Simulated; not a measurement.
Crystal: Sr3Hg.

```
CELL_PARAMETERS angstrom
5.51300 0.00000 0.00000
0.00000 5.51300 0.00000
0.00000 0.00000 5.51300
ATOMIC_POSITIONS crystal
Hg 0.00000 0.00000 0.00000
Sr 0.00000 0.50000 0.50000
Sr 0.50000 0.00000 0.50000
Sr 0.50000 0.50000 0.00000
```

The cell comes from a database or a generator and needn't be the stable form of this composition.

| Quantity | Value |
| --- | --- |
| Program | unnamed code |
| Task | single point |
| Functional | PBE |
| Potentials or basis | built-in PAW |
| Cutoff | 420 eV (not typed: the program's choice for these potentials) |
| k mesh | 5 × 5 × 5 |
| Occupations | fermi-dirac, width 0.05 eV |
| Spin | no spin polarisation |

On this cell: pressure -0.1 GPa; largest force zero by symmetry; band gap on the k mesh none (metal or under the smearing width).

The same run follows on a disturbed copy (atoms moved at random, drawn with an rms of 0.05 Å):

```
Hg Sr
1.0
     5.51300    0.00000    0.00000
     0.00000    5.51300    0.00000
     0.00000    0.00000    5.51300
Hg Sr
1 3
Direct
  0.98863 0.99859 0.99865
  0.00136 0.49800 0.49487
  0.49684 0.99830 0.50074
  0.50356 0.49149 0.00085
```

Problem. What does the disturbed cell give?

Solution. The energy (extrapolated to zero smearing) moves by +0.6 meV/atom; pressure -0.1 GPa; largest force 0.081 eV/Å; band gap on the k mesh none (metal or under the smearing width).

Forces in eV/Å, atoms in the order of the input:
```
Hg   0.006  0.007  0.007
Sr  -0.051  0.014  0.044
Sr   0.040 -0.069  0.014
Sr   0.005  0.048 -0.065
```

Of two timed runs behind this (PBE single point; inputs of 4 atoms), the shorter took 7.8 s of wall time and the longer 33 s, on 2 threads of Intel Xeon at 2.5 GHz (Skylake/Cascade Lake). Launch command: `dft run input.yaml --threads 2 --pin off --max-ram 5120MiB --backend cpu --events-out ev --progress --plain --runs-dir out`. The hosts were shared, and the program was a development build.
